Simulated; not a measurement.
# PdPtSe4: further runs on a relaxed guess

The task, for PdPtSe4: see whether it has a gap, which orbitals make up the states near it and how charge is shared, tighten the relaxation, test it by its phonons and repeat the electronic structure at other levels of theory.

Method: DFT PBE, scalar-relativistic, plane waves, PAW, unless a step names another level.

3 further runs of the same task are left out: 2 that didn't finish, 1 set aside as unsound or not needed.

## 1. Starting point

Symmetry: C2/m, No. 12, monoclinic system. Conventional cell: a = 5.644 Å, b = 7.349 Å, c = 11.642 Å, α = 90.00°, β = 90.88°, γ = 90.00°. Pd (site symmetry 2/m) has 4 Se at 2.49 Å and 2 Pt at 2.82 Å as nearest neighbours. Pt (site symmetry 2/m) is surrounded by 4 Se at 2.47 Å and 2 Pd at 2.82 Å. Se (site symmetry 1) has 1 Pt at 2.47 Å and 1 Pd at 2.49 Å and 2 Se at 2.82 Å as nearest neighbours.

Coordinates:

```
CELL_PARAMETERS angstrom
2.82183 -3.67471 0.00059
2.82183 3.67471 0.00059
-0.18222 0.00000 11.64026
ATOMIC_POSITIONS crystal
Pd 0.00000 0.00000 0.00000
Pt 0.50000 0.50000 0.00000
Se 0.24687 0.74431 0.85677
Se 0.74431 0.24687 0.85677
Se 0.75313 0.25569 0.14323
Se 0.25569 0.75313 0.14323
```

The cell was relaxed beforehand at this level, from a generated guess; it needn't be the stable form of this composition. At a tolerance of 0.05 Å it has space group C2/m (No. 12); it has 40.23 Å³/atom, an uncorrected energy of -0.23 eV/atom over the elements.

## 2. Electronic structure at the relaxed geometry

File input.yaml:

```yaml
crystal:
  lattice:
    - [2.8218334426, -3.674705726, 0.0005939104]
    - [2.8218334426, 3.674705726, 0.0005939104]
    - [-0.1822238321, 0.0, 11.6402560653]
  atoms:
    - { symbol: Pd, position: [0.0, 0.0, 0.0] }
    - { symbol: Pt, position: [0.5, 0.5, 0.0] }
    - { symbol: Se, position: [0.2468724161, 0.7443146266, 0.856768726] }
    - { symbol: Se, position: [0.7443146266, 0.2468724161, 0.856768726] }
    - { symbol: Se, position: [0.7531275839, 0.2556853734, 0.143231274] }
    - { symbol: Se, position: [0.2556853734, 0.7531275839, 0.143231274] }
basis:
  ecutwfc: 420
kpoints:
  mp_grid: { grid: [8, 8, 4] }
  band_path:
    path:
      - [[0.0, 0.0, 0.0], [-0.5, 0.5, 0.0], [-0.5, 0.5, 0.5], [0.0, 0.0, 0.5], [0.0, 0.0, 0.0]]
      - [[-0.5, 0.0, 0.5], [0.0, 0.0, 0.0], [-0.5, 0.0, 0.0]]
    npoints: 14
hamiltonian:
  xc: pbe
scf:
  occupations: { method: gaussian, width: 0.1 }
  n_extra_bands: 15
output:
  forces: true
  stress: true
  eigenvalues: true
  populations: true
  dos: { projected: true, de: 0.02, nscf_kmesh: { grid: [10, 10, 5] } }
  bader: true
```

The run is started by

```sh
> dft run input.yaml --threads 1 --pin off --max-ram 2560MiB --backend cpu --events-out ev --progress --plain --runs-dir out
```

The log of the run:

```text
Warning: RAYON_NUM_THREADS=1 ignored (pool sized by the plan → 1); use --threads N
scf.n_extra_bands = 15 over 50 filled bands (N_el = 100.0): the run solves 65 bands
Engine: dft, x86_64-unknown-linux-gnu
Pseudopotentials: kind: paw
Pseudopotential: Pd, paw, valence charge 18, recommended cutoff 420 eV (normal), Pd.paw
Pseudopotential: Pt, paw, valence charge 18, recommended cutoff 420 eV (normal), Pt.paw
Pseudopotential: Se, paw, valence charge 16, recommended cutoff 420 eV (normal), Se.paw
Functional definition: PBE
  parameter kappa = 0.804
  parameter beta = 0.06672455060314922
  exchange = pbe_x(kappa = kappa, mu = beta*pi^2/3)
  correlation = pbe_c(beta = beta)
Crystal: 6 atoms, lattice volume = 241.406 Å³
Basis set: ecut = 420 eV, 4727 PW (Γ), exchange–correlation on 64×64×160 points (8 copies of the dense FFT grid, shifted against one another)
Bands: 65, of which v1, the nominal top of the filled ones, is band 50 counted from 1 (49 counted from 0)
Symmetry: 4 space group operations
Space group: C2/m (ITA 12), of the structure as read, at distance tolerance 6.2e-5 Å
k-points: 78 of 256
Non-local potential: Pd, projectors of the file, l = 0: 2, l = 1: 2, l = 2: 2, l = 3: 1
Non-local potential: Pt, projectors of the file, l = 0: 3, l = 1: 2, l = 2: 2, l = 3: 1
Non-local potential: Se, projectors of the file, l = 0: 2, l = 1: 2, l = 2: 3, l = 3: 1
PAW form: soft (Blöchl's): semilocal exchange-correlation on the pseudo side does not see the compensation charge
PAW one-centre angular grid: Pd, 590 points (default); XC on 64 Gauss nodes
PAW one-centre angular grid: Pt, 590 points (default); XC on 64 Gauss nodes
PAW one-centre angular grid: Se, 590 points (default); XC on 64 Gauss nodes
Initial density: superposition of atomic densities (neutral atoms: chi_scale 0, normalization atom), corrected by the library's trained network
Initial wavefunctions: pseudopotential atomic-orbital guess
Functional: x = pbe(κ = 0.804, μ = 0.2195149727645171), c = pbe(β = 0.06672455060314922)
SCF iter   1: F=—  HF=-41373.578924 eV  |F-HF|=—  |Δ(HF+E_count)|=         —  Δρ=5.74e-3  dr2=1.64e-1  ethr=1.77e-3  ⟨swp⟩=6.6  Hψ=20140  notcnv=0  defer=193
preconditioner: auto → LDOS  [metal: Δε(μ)=0.016 eV  Ē_g=10.359 eV  σ=0.100 eV  W_gap=0.09  n_scr=56 (ndim 8)  ℏωp=15.9 eV  f_vac=0.472  D(μ)=1.63/eV (n_scr^D=4)  β→1.0]
SCF iter   2: F=—  HF=-41373.615668 eV  |F-HF|=—  |Δ(HF+E_count)|=   3.67e-2  Δρ=9.48e-3  dr2=4.26e-1  ethr=1.64e-4  ⟨swp⟩=2.0  Hψ=9829  notcnv=0  defer=678
SCF iter   3: F=—  HF=-41373.558584 eV  |F-HF|=—  |Δ(HF+E_count)|=   5.71e-2  Δρ=1.68e-3  dr2=9.00e-3  ethr=1.64e-4  ⟨swp⟩=2.0  Hψ=8358  notcnv=0  defer=678
SCF iter   4: F=—  HF=-41373.557040 eV  |F-HF|=—  |Δ(HF+E_count)|=   1.54e-3  Δρ=1.40e-4  dr2=5.11e-5  ethr=9.00e-6  ⟨swp⟩=2.0  Hψ=9119  notcnv=0  defer=628
SCF iter   5: F=—  HF=-41373.557191 eV  |F-HF|=—  |Δ(HF+E_count)|=   1.51e-4  Δρ=6.77e-5  dr2=1.59e-5  ethr=5.11e-8  ⟨swp⟩=2.7  Hψ=7999  notcnv=0  defer=628
SCF iter   6: F=—  HF=-41373.557185 eV  |F-HF|=—  |Δ(HF+E_count)|=   6.16e-6  Δρ=2.26e-5  dr2=9.14e-7  ethr=1.59e-8  ⟨swp⟩=3.0  Hψ=8707  notcnv=0  defer=628
SCF iter   7: F=—  HF=-41373.557186 eV  |F-HF|=—  |Δ(HF+E_count)|=   1.16e-6  Δρ=7.38e-6  dr2=1.83e-7  ethr=1.00e-10  ⟨swp⟩=13.6  Hψ=26988  notcnv=0
SCF iter   8: F=-41373.557186 eV  HF=-41373.557186 eV  |F-HF|=1.16e-8  |Δ(HF+E_count)|=   2.59e-7  Δρ=2.15e-6  dr2=8.80e-9  ethr=1.00e-10  ⟨swp⟩=6.4  Hψ=18741  notcnv=0
SCF 1 converged in 8 iterations: F = -41373.557186 eV  dr2 = 8.80e-9
NSCF: frozen V_eff on 86 k-points
NSCF: frozen V_eff on 141 k-points
SCF converged after 8 iterations
Free energy (F): -41373.557186 eV
Harris-Foulkes:  -41373.557186 eV  (|F-HF|=1.16e-8)
Internal energy: -41373.547337 eV  (E = F + TS)
E sigma→0 (E₀):  -41373.552262 eV
Entropy (-TS):   -0.009849 eV (-1.642 meV/atom)
Fermi energy:    3.800655 eV
--- Per-component energies (eV) ---
  E_band       = -2755.834080
  E_kinetic    = 1619.757200
  E_local      = -41659.430534  (includes V_loc(G=0)·N_el)
  E_nonlocal   = -1962.751017
  E_hartree    = 19948.898596
  E_xc         = -844.899406
  E_vxc        = -903.921629  (∫ρ·V_xc dr)
  E_paw        = -20851.868110  (= ΣΔE_a)
  E_vpaw       = 252.724433  (= ΣTr[D̂ρ^β])
  E_aug_tail   = -0.001974  (compensation charges beyond the density's cutoff)
  E_ewald      = 2376.747908
  E_smearing   = -0.009849  (= −TS)
  E_closure    = 0.000000  (closes the sum)
  Σ components = -41373.557186   (vs F -41373.557186, Δ=0.00e0)
--- Forces (eV/Å), atoms counted from 1 ---
  atom   1  Pd    -0.00000000     0.00000000     0.00000000
  atom   2  Pt    -0.00000000     0.00000000     0.00000000
  atom   3  Se    -0.00073254     0.00061152     0.00051434
  atom   4  Se    -0.00073254    -0.00061152     0.00051434
  atom   5  Se     0.00073254    -0.00061152    -0.00051434
  atom   6  Se     0.00073254     0.00061152    -0.00051434
  max |Σ_I F_I| component: 0.00e0 eV/Å
--- Stress (GPa, compression-positive) ---
       -0.007116       0.000000       0.003236
        0.000000      -0.000610      -0.000000
        0.003236      -0.000000      -0.003369
  P = ⅓ Tr σ = -0.0037 GPa (-0.037 kbar)
--- Band table (eV; the first three rows and the last of 78) ---
  k-point 0: bands = ["-94.7733", "-81.2531", "-49.1486", "-49.0898", "-48.7648", "-47.1085", "-47.0585", "-46.7383", "-44.3521", "-44.3504", "-44.3264", "-44.3253", "-44.3159", "-44.3157", "-44.3094", "-44.3093", "-44.3014", "-44.3010", "-44.2949", "-44.2947", "-44.2158", "-44.2156", "-44.2118", "-44.2116", "-44.2114", "-44.2100", "-44.2096", "-44.2085", "-10.9050", "-10.0480", "-8.0776", "-8.0369", "-2.4171", "-2.2897", "-1.6773", "-1.1906", "-0.8193", "-0.8191", "-0.0331", "0.2332", "0.9141", "1.3124", "1.3734", "1.3966", "1.5488", "1.5998", "1.6681", "1.7487", "1.9195", "4.4479", "5.1689", "5.7655", "6.2977", "6.4273", "6.7529", "7.2482", "8.4814", "8.7032", "9.9141", "10.2825", "10.9832", "11.0983", "12.1928", "12.3136", "12.4029"]
  k-point 1: bands = ["-94.7733", "-81.2531", "-49.1486", "-49.0898", "-48.7648", "-47.1085", "-47.0586", "-46.7383", "-44.3521", "-44.3504", "-44.3264", "-44.3253", "-44.3159", "-44.3157", "-44.3094", "-44.3093", "-44.3014", "-44.3010", "-44.2949", "-44.2947", "-44.2158", "-44.2156", "-44.2118", "-44.2116", "-44.2114", "-44.2100", "-44.2096", "-44.2085", "-10.9050", "-10.0480", "-8.0776", "-8.0369", "-2.4171", "-2.2895", "-1.6773", "-1.1906", "-0.8193", "-0.8191", "-0.0331", "0.2332", "0.9144", "1.3125", "1.3735", "1.3963", "1.5464", "1.5998", "1.6681", "1.7488", "1.9195", "4.4482", "5.1688", "5.7655", "6.2972", "6.4273", "6.8529", "7.2482", "8.1494", "8.8149", "10.0282", "10.2794", "11.0228", "11.1071", "12.1941", "12.2792", "12.4225"]
  k-point 2: bands = ["-94.7733", "-81.2531", "-49.1486", "-49.0898", "-48.7648", "-47.1085", "-47.0585", "-46.7383", "-44.3521", "-44.3504", "-44.3264", "-44.3253", "-44.3159", "-44.3157", "-44.3094", "-44.3093", "-44.3014", "-44.3010", "-44.2949", "-44.2947", "-44.2158", "-44.2156", "-44.2118", "-44.2116", "-44.2114", "-44.2100", "-44.2096", "-44.2085", "-10.9050", "-10.0480", "-8.0776", "-8.0369", "-2.4171", "-2.2894", "-1.6773", "-1.1906", "-0.8193", "-0.8191", "-0.0331", "0.2332", "0.9148", "1.3126", "1.3735", "1.3960", "1.5440", "1.5998", "1.6681", "1.7489", "1.9195", "4.4486", "5.1687", "5.7655", "6.2968", "6.4273", "6.9889", "7.2482", "7.8747", "8.8511", "10.1191", "10.2764", "11.0639", "11.1162", "12.1953", "12.2456", "12.4425"]
  k-point 77: bands = ["-94.7733", "-81.2530", "-49.1489", "-49.0897", "-48.7650", "-47.1086", "-47.0585", "-46.7384", "-44.3515", "-44.3504", "-44.3270", "-44.3253", "-44.3157", "-44.3156", "-44.3095", "-44.3093", "-44.3013", "-44.3010", "-44.2951", "-44.2947", "-44.2162", "-44.2153", "-44.2123", "-44.2111", "-44.2108", "-44.2106", "-44.2092", "-44.2089", "-10.1413", "-10.0081", "-8.8649", "-7.9299", "-2.6777", "-2.1170", "-1.9370", "-1.0936", "-0.9616", "-0.7093", "-0.6719", "-0.6300", "-0.2771", "0.2180", "1.0111", "1.4117", "1.4588", "1.5553", "1.9134", "3.3194", "3.3915", "4.5701", "4.7739", "6.5740", "6.7683", "6.8181", "7.0056", "7.2983", "9.5469", "10.1880", "10.6750", "11.0277", "11.3912", "11.6422", "12.1433", "12.2396", "12.4259"]
--- Löwdin populations: 6 sites ---
  site symbol       q [e]
     0     Pd     17.0404
     1     Pt     17.6902
     2     Se     16.1945
     3     Se     16.1945
     4     Se     16.1945
     5     Se     16.1945
  spilling = 0.004914 (of n_electrons = 100.000000)
--- Bader charges: 6 sites ---
  site symbol  charge [e]  shift [e]
     0     Pd      0.2210     0.0084
     1     Pt      0.0427     0.0056
     2     Se     -0.0659     0.0035
     3     Se     -0.0659     0.0035
     4     Se     -0.0659     0.0035
     5     Se     -0.0659     0.0035
  estimated error of the sums over rays = 4.6e-4 e
```

Run time: 2.6 min. Hardware: 1 thread of Intel Xeon 6975P-C (Granite Rapids), shared host; peak memory 1.6 GiB.

By site:

```csv
atom,Löwdin electrons,Bader charge (e),Bader volume (Å³)
Pd1,17.04,+0.22,16.5
Pt2,17.69,+0.04,19.1
Se3,16.19,-0.07,27.5
Se4,16.19,-0.07,27.5
Se5,16.19,-0.07,27.5
Se6,16.19,-0.07,27.5
```

The Löwdin counts miss 0.49 of the 100 electrons, which the atomic orbitals do not span, so they are no charges.

bands.tsv at the labelled points (eV, zero at the Fermi level; the bands nearest the Fermi level):

| point | band 46 | band 47 | band 48 | band 49 | band 50 | band 51 | band 52 | band 53 |
| --- | --- | --- | --- | --- | --- | --- | --- | --- |
| Γ | -2.20 | -2.13 | -2.05 | -1.88 | 0.65 | 1.37 | 1.97 | 2.50 |
| Y | -2.25 | -1.89 | -0.48 | -0.41 | 0.77 | 0.98 | 2.77 | 2.96 |
| M | -2.25 | -1.89 | -0.48 | -0.41 | 0.77 | 0.97 | 2.77 | 2.97 |
| A | -2.20 | -2.13 | -2.05 | -1.88 | 0.65 | 1.37 | 1.97 | 2.50 |
| Γ | -2.20 | -2.13 | -2.05 | -1.88 | 0.65 | 1.37 | 1.97 | 2.50 |
| L2 | -1.75 | -1.71 | -1.33 | -0.88 | -0.82 | -0.60 | -0.59 | 0.54 |
| Γ | -2.20 | -2.13 | -2.05 | -1.88 | 0.65 | 1.37 | 1.97 | 2.50 |
| V2 | -1.75 | -1.71 | -1.34 | -0.88 | -0.82 | -0.60 | -0.59 | 0.55 |

Counts of states by energy window (eV from the Fermi level), total and by projection:

| from | to | total | Pd 4d | Pt 5d | Se 4p |
| --- | --- | --- | --- | --- | --- |
| -6 | -5 | 5.14 | 0.75 | 1.11 | 2.85 |
| -5 | -4 | 7.37 | 2.01 | 1.82 | 3.14 |
| -4 | -3 | 5.77 | 1.85 | 1.49 | 2.09 |
| -3 | -2 | 8.01 | 2.88 | 2.28 | 2.58 |
| -2 | -1 | 5.50 | 0.99 | 1.34 | 3.01 |
| -1 | 0 | 3.87 | 0.37 | 0.56 | 2.75 |
| 0 | 1 | 2.66 | 0.50 | 0.36 | 1.61 |
| 1 | 2 | 2.42 | 0.27 | 0.28 | 1.73 |
| 2 | 3 | 2.49 | 0.08 | 0.32 | 1.76 |
| 3 | 4 | 2.47 | 0.03 | 0.06 | 1.03 |
| 4 | 5 | 2.39 | 0.02 | 0.05 | 0.37 |
| 5 | 6 | 2.05 | 0.01 | 0.01 | 0.07 |

Below -6 eV lie 64 or so more states.

## 3. Changing settings: ecutwfc 25.7 Ry, mp_grid.shift [0.5, 0.5, 0.5]

File input.yaml:

```yaml
crystal:
  lattice:
    - [2.8218334426, -3.674705726, 0.0005939104]
    - [2.8218334426, 3.674705726, 0.0005939104]
    - [-0.1822238321, 0.0, 11.6402560653]
  atoms:
    - { symbol: Pd, position: [0.0, 0.0, 0.0] }
    - { symbol: Pt, position: [0.5, 0.5, 0.0] }
    - { symbol: Se, position: [0.2468724161, 0.7443146266, 0.856768726] }
    - { symbol: Se, position: [0.7443146266, 0.2468724161, 0.856768726] }
    - { symbol: Se, position: [0.7531275839, 0.2556853734, 0.143231274] }
    - { symbol: Se, position: [0.2556853734, 0.7531275839, 0.143231274] }
basis:
  ecutwfc: "25.7 Ry"
kpoints:
  mp_grid: { grid: [8, 8, 4], shift: [0.5, 0.5, 0.5] }
hamiltonian:
  xc: pbe
scf:
  occupations: { method: gaussian, width: 0.1 }
output:
  forces: true
  eigenvalues: true
  stress: true
```

The run is started by

```sh
> dft run input.yaml --threads 1 --pin off --max-ram 2560MiB --backend cpu --events-out ev --progress --plain --runs-dir out
```

The log of the run (excerpt; [...] marks lines left out):

```text
Warning: basis.ecutwfc = 349.6663132609458 eV is below the records' recommended 420 eV, and the density's cutoff is lower with it unless basis.ecutrho_ratio is high enough to keep the records' density cutoff: compare with a run at a higher cutoff
Warning: RAYON_NUM_THREADS=1 ignored (pool sized by the plan → 1); use --threads N
[...]
Pseudopotentials: kind: paw
Pseudopotential: Pd, paw, valence charge 18, recommended cutoff 420 eV (normal), Pd.paw
Pseudopotential: Pt, paw, valence charge 18, recommended cutoff 420 eV (normal), Pt.paw
[...]
--- Forces (eV/Å), atoms counted from 1 ---
  atom   1  Pd     0.00000000     0.00000000     0.00000000
  atom   2  Pt     0.00000000     0.00000000     0.00000000
  atom   3  Se    -0.00074410     0.00047798    -0.00036561
  atom   4  Se    -0.00074410    -0.00047798    -0.00036561
  atom   5  Se     0.00074410    -0.00047798     0.00036561
  atom   6  Se     0.00074410     0.00047798     0.00036561
[...]
--- Stress (GPa, compression-positive) ---
        0.002230       0.000000       0.003416
        0.000000       0.004204      -0.000000
        0.003416      -0.000000      -0.000503
  P = ⅓ Tr σ = 0.0020 GPa (0.020 kbar)
--- Band table (eV; the first three rows and the last of 72) ---
[...]
```

Run time: 29 s. Hardware: 1 thread of Intel Xeon 6975P-C (Granite Rapids), shared host; peak memory 0.82 GiB.

```csv
run,ending,energy change,pressure (GPa),gap (eV),force (eV/Å),cycles,time
step 2,converged,0,0.0,0.00,0.00,8,2.6 min
variant,converged,+3.8 meV/atom,0.0,0.00,0.00,8,29 s
```

Changing the cutoff and k-point mesh moves the energy by +3.8 meV/atom. More than one kind of setting changed, and this run alone doesn't tell their shares apart. The log warns that the cutoff is under what these potentials recommend, so the shift holds truncation error. The variant is not converged in its settings.

[end of part 1 of 4]
